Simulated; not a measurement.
# SnMe2 (C₂H₆Sn): trial inputs and their diagnosis

Aim: try 3 inputs for SnMe2 (C₂H₆Sn) as typed, read how each ends, and find what has to change.

Computed with an electronic-structure code, Gaussian basis. Level: the settings change from run to run.

## Step 1: The molecule

The structure was relaxed beforehand with PBE0-D4 in a triple-zeta def2 set. Sn takes a core potential in def2 sets; no spin-orbit term is included.

9 atoms, charge 0, spin multiplicity 1.

Atoms are counted from 1 here; the program's logs count them from 0.

Bond lengths: Sn1–C2 2.190 Å, Sn1–C6 2.190 Å, C2–H3 1.095 Å, C2–H4 1.095 Å, C2–H5 1.090 Å, C6–H7 1.095 Å, C6–H8 1.095 Å, C6–H9 1.090 Å. Angles: C2–Sn1–C6 93.0°, Sn1–C2–H3 109.2°, Sn1–C2–H4 109.5°, Sn1–C2–H5 112.9°, H3–C2–H4 107.1°, H3–C2–H5 108.9°, H4–C2–H5 109.1°, Sn1–C6–H7 109.1°, Sn1–C6–H8 109.7°, Sn1–C6–H9 112.9°, H7–C6–H8 107.1°, H7–C6–H9 108.9°, H8–C6–H9 109.1°.

## Step 2: Input 1

Input file in.yaml:

```yaml
crystal:
  periodic: [false, false, false]
  atoms:
    - {symbol: Sn, position_ang: [0.003173, 0.011591, -1.528500]}
    - {symbol: C, position_ang: [1.588308, -0.012661, -0.017287]}
    - {symbol: H, position_ang: [1.487316, -0.914116, 0.596335]}
    - {symbol: H, position_ang: [1.470003, 0.846189, 0.651359]}
    - {symbol: H, position_ang: [2.587982, 0.009156, -0.451843]}
    - {symbol: C, position_ang: [-1.588181, 0.011674, -0.023626]}
    - {symbol: H, position_ang: [-1.498490, 0.913036, 0.592132]}
    - {symbol: H, position_ang: [-1.464292, -0.847135, 0.643833]}
    - {symbol: H, position_ang: [-2.585830, -0.017733, -0.462394]}
basis:
  gaussian: {orbitals: def2-mTZVPP, fitting: {mean_field: cc-pVTZ-jkfit}}
hamiltonian: {xc: {name: PBEsol}, dispersion: d4}
scf: {omitted_lower_state_checks: [starts]}
output: {forces: true}
```

Run with:

```console
$ dft run in.yaml --threads 4 --pin off --events-out ev --progress --plain --max-ram 3916MiB
```

Standard output:

```text
Functional definition: PBEsol
  name "PBEsol"
  cite "Perdew et al., Phys. Rev. Lett. 100, 136406 (2008) doi:10.1103/PhysRevLett.100.136406"
  cite "Perdew, Burke & Ernzerhof, Phys. Rev. Lett. 77, 3865 (1996) doi:10.1103/PhysRevLett.77.3865"
  parent pbesol
  exchange = pbesol_x
  correlation = pbesol_c
these checks for a lower state are left out or cut short: starts
Error: <dir> the basis set cc-pVTZ-JKFIT has no functions for Sn
```

It took 0.05 s on 4 threads of Arm Neoverse V2, shared host.

**Diagnosis.** Refused before any calculation. The fitting set named has no entry for an element of this molecule. Cure: leave the fitting key out, or name a set that covers all elements and suits the basis.

## Step 3: Input 2

Input file in.yaml:

```yaml
crystal:
  periodic: [false, false, false]
  atoms:
    - {symbol: Sn, position_ang: [0.003173, 0.011591, -1.528500]}
    - {symbol: C, position_ang: [1.588308, -0.012661, -0.017287]}
    - {symbol: H, position_ang: [1.487316, -0.914116, 0.596335]}
    - {symbol: H, position_ang: [1.470003, 0.846189, 0.651359]}
    - {symbol: H, position_ang: [2.587982, 0.009156, -0.451843]}
    - {symbol: C, position_ang: [-1.588181, 0.011674, -0.023626]}
    - {symbol: H, position_ang: [-1.498490, 0.913036, 0.592132]}
    - {symbol: H, position_ang: [-1.464292, -0.847135, 0.643833]}
    - {symbol: H, position_ang: [-2.585830, -0.017733, -0.462394]}
basis:
  gaussian: {orbitals: def2-SVP, final_grid: {core_spheres: 1, valence_spheres: 1, degree: 1}}
hamiltonian: {xc: {name: r2SCAN}}
scf: {omitted_lower_state_checks: [starts]}
output: {forces: true}
```

The command is unchanged.

Standard output (excerpt; [...] marks lines left out):

```text
Functional definition: r2SCAN
  name "r2SCAN"
  cite "Furness, Kaplan, Ning, Perdew & Sun, J. Phys. Chem. Lett. 11, 8208 (2020) doi:10.1021/acs.jpclett.0c02405"
  cite "Furness, Kaplan, Ning, Perdew & Sun, J. Phys. Chem. Lett. 11, 9248 (2020) doi:10.1021/acs.jpclett.0c03077"
  parent r2scan
[...]
955 factors; their error is unknown
[...]
mean field -8069.77189411 eV, -296.5586472207 hartree, gradient 2.0e-5 eV, S^2 0.000000; 0 other end points of the search recorded, 0 dependent functions left out
[...]
reference -8069.77191590 eV, -296.5586480213 hartree; 20, 20 occupied and 64, 64 virtual orbitals, 955 factors
Total energy: -8069.77191590 eV, -296.5586480213 hartree
Atom 0 at     0.003173     0.011591    -1.528500 Å, force    -0.003261     0.070064     5.489244 eV/Å
Atom 1 at     1.588308    -0.012661    -0.017287 Å, force    -0.684234     0.486968    10.300339 eV/Å
Atom 2 at     1.487316    -0.914116     0.596335 Å, force    -1.057300     5.227550    -9.140925 eV/Å
Atom 3 at     1.470003     0.846189     0.651359 Å, force    -0.756797    -5.028295    -9.316833 eV/Å
Atom 4 at     2.587982     0.009156    -0.451843 Å, force    -1.873191    -0.322694     5.397985 eV/Å
Atom 5 at    -1.588181     0.011674    -0.023626 Å, force     0.614165    -0.532564    10.216869 eV/Å
Atom 6 at    -1.498490     0.913036     0.592132 Å, force     1.228804    -5.251538    -9.185446 eV/Å
Atom 7 at    -1.464292    -0.847135     0.643833 Å, force     0.675818     5.028474    -9.175261 eV/Å
Atom 8 at    -2.585830    -0.017733    -0.462394 Å, force     1.855996     0.322035     5.414027 eV/Å
Dipole moment:    -0.005270    -0.027004     2.453107 e Å
Checks for a lower state left out: starts
```

Wall time 1.6 s (4 threads of Arm Neoverse V2, shared host).

Diagnosis: The run converged, but a converged run isn't a right one. The integration grid is far too coarse. Its energy carries the error of the grid. To mend it, drop final_grid and take the default grid.

## Step 4: Input 3

Input file in.yaml:

```yaml
crystal:
  periodic: [false, false, false]
  atoms:
    - {symbol: Sn, position_ang: [0.003173, 0.011591, -1.528500]}
    - {symbol: C, position_ang: [1.588308, -0.012661, -0.017287]}
    - {symbol: H, position_ang: [1.487316, -0.914116, 0.596335]}
    - {symbol: H, position_ang: [1.470003, 0.846189, 0.651359]}
    - {symbol: H, position_ang: [2.587982, 0.009156, -0.451843]}
    - {symbol: C, position_ang: [-1.588181, 0.011674, -0.023626]}
    - {symbol: H, position_ang: [-1.498490, 0.913036, 0.592132]}
    - {symbol: H, position_ang: [-1.464292, -0.847135, 0.643833]}
    - {symbol: H, position_ang: [-2.585830, -0.017733, -0.462394]}
basis:
  gaussian: {orbitals: def2-TZVP}
hamiltonian: {xc: {name: PBE1PBE}, dispersion: d4}
output: {forces: true}
```

Same command.

Standard output:

```text
Error: YAML parse error: error: line 15 column 19: hamiltonian.xc: no functional is named "PBE1PBE"; the names, which are not case-sensitive, are SVWN5, SPW92, PBE, PBE0, PBEsol, revPBE, revPBE0, RPBE, rPW86-PBE, HSE06, wPBEh, LC-wPBE, HISS, HF, BLYP, B3LYP, B3LYP5, BHLYP, CAM-B3LYP, r2SCAN, r2SCANh, r2SCAN0, r2SCAN50, B97, wB97, wB97X, wB97X-V, B97M-V, wB97M-V, B2PLYP, B2GP-PLYP, PBE0-DH, PBE-QIDH
  --> <input>:15:19
   |
13 | basis:
14 |   gaussian: {orbitals: def2-TZVP}
15 | hamiltonian: {xc: {name: PBE1PBE}, dispersion: d4}
   |                   ^ hamiltonian.xc: no functional is named "PBE1PBE"; the names, which are not case-sensitive, are SVWN5, SPW92, PBE, PBE0, PBEsol, revPBE, revPBE0, RPBE, rPW86-PBE, HSE06, wPBEh, LC-wPBE, HISS, HF, BLYP, B3LYP, B3LYP5, BHLYP, CAM-B3LYP, r2SCAN, r2SCANh, r2SCAN0, r2SCAN50, B97, wB97, wB97X, wB97X-V, B97M-V, wB97M-V, B2PLYP, B2GP-PLYP, PBE0-DH, PBE-QIDH
16 | output: {forces: true}
   |
```

Wall time 0.05 s (4 threads of Arm Neoverse V2, shared host).

What is wrong: The program refused the input. The method's name isn't one that the program takes here. Fix: name a functional that the program knows.

## Step 5: Summary

| input | level | ended | cause | time |
| --- | --- | --- | --- | --- |
| 1 | PBEsol/def2-mTZVPP | refused | the fitting set named has no entry for an element of this molecule | 0.05 s |
| 2 | r2SCAN/def2-SVP | converged | the integration grid is far too coarse | 1.6 s |
| 3 | PBE1PBE/def2-TZVP | refused | the method's name isn't one that the program takes here | 0.05 s |

2 refused, 1 converged. A refusal costs next to no computing time. The dangerous case is the input that converges on a wrong geometry, charge, spin, basis or grid: often only a look at the input shows it.
